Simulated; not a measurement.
Runs of the program on Sc2C. The structure is trigonal, space group P-3m1 (No. 164). The conventional cell has a = 3.333 Å, b = 3.333 Å, c = 5.650 Å, α = 90.00°, β = 90.00°, γ = 120.00°. Sc (site symmetry 3m) has 3 C at 2.28 Å as nearest neighbours. Around C (site symmetry -3m) lie 6 Sc at 2.28 Å. The cell comes from a database or a generator and needn't be the stable form of this composition.

| task | level | cell | k mesh | cutoff (eV) | share of exact exchange | target pressure (GPa) | mesh quality | gap on the mesh (eV) | pressure (GPa) | largest force (eV/Å) |
| --- | --- | --- | --- | --- | --- | --- | --- | --- | --- | --- |
| single point | r2SCAN0 form with a typed share of exact exchange | as given | 5 × 5 × 3 | 500 | 0.1 | - | coarse | none | -1.2 | (b) |
| relaxation of cell and atoms | PBE | relaxed to 30 GPa | 9 × 9 × 5 | 420 | - | 30 | not flagged | none | 30.0 | - |
| single point | r2SCAN0 form with a typed share of exact exchange | as given | 5 × 5 × 3 | 500 | 0 | - | coarse | none | (a) | 0.25 |
| single point | r2SCAN0 | as given | 5 × 5 × 3 | 500 | 0.25 | - | coarse | none | -1.7 | 0.50 |
| relaxation of cell and atoms | PBE | relaxed | 9 × 9 × 5 | 420 | - | 0 | not flagged | none | 0.0 | - |
| relaxation of cell and atoms | PBE | relaxed to 10 GPa | 9 × 9 × 5 | 420 | - | 10 | not flagged | none | 10.0 | - |
| relaxation of cell and atoms | PBE | relaxed to 20 GPa | 9 × 9 × 5 | 420 | - | 20 | not flagged | none | 20.0 | - |
| single point | r2SCAN0 form with a typed share of exact exchange | as given | 5 × 5 × 3 | 500 | 0.15 | - | coarse | none | -1.4 | 0.41 |
| relaxation of cell and atoms | PBE | relaxed to 2 GPa | 9 × 9 × 5 | 420 | - | 2 | not flagged | none | 2.0 | - |
| relaxation of cell and atoms | PBE | relaxed to 5 GPa | 9 × 9 × 5 | 420 | - | 5 | not flagged | none | 5.0 | - |

Alike in all rows: potentials or basis built-in PAW; no spin polarisation; smearing fermi-dirac 0.05 eV.

Q: Estimate the missing entries.

A: (a) -0.8; (b) 0.36.


A gap of «none» marks a metal or a gap under the smearing width.

Time and hardware: 10 timed runs behind this (inputs of 3 atoms) needed 1.8 to 30 s of wall time each (median 12 s), on 2 threads of Arm Neoverse V1. For example: PBE cell relaxation (6 runs), 8.8 to 13 s each; r2SCAN0 single point, 30 s. Launch command: `dft run input.yaml --threads 2 --pin off --max-ram 5632MiB --backend cpu --events-out ev --progress --plain --runs-dir out`. This isn't a like-for-like benchmark. The hosts were shared, so the times are rough. The program was a development build.
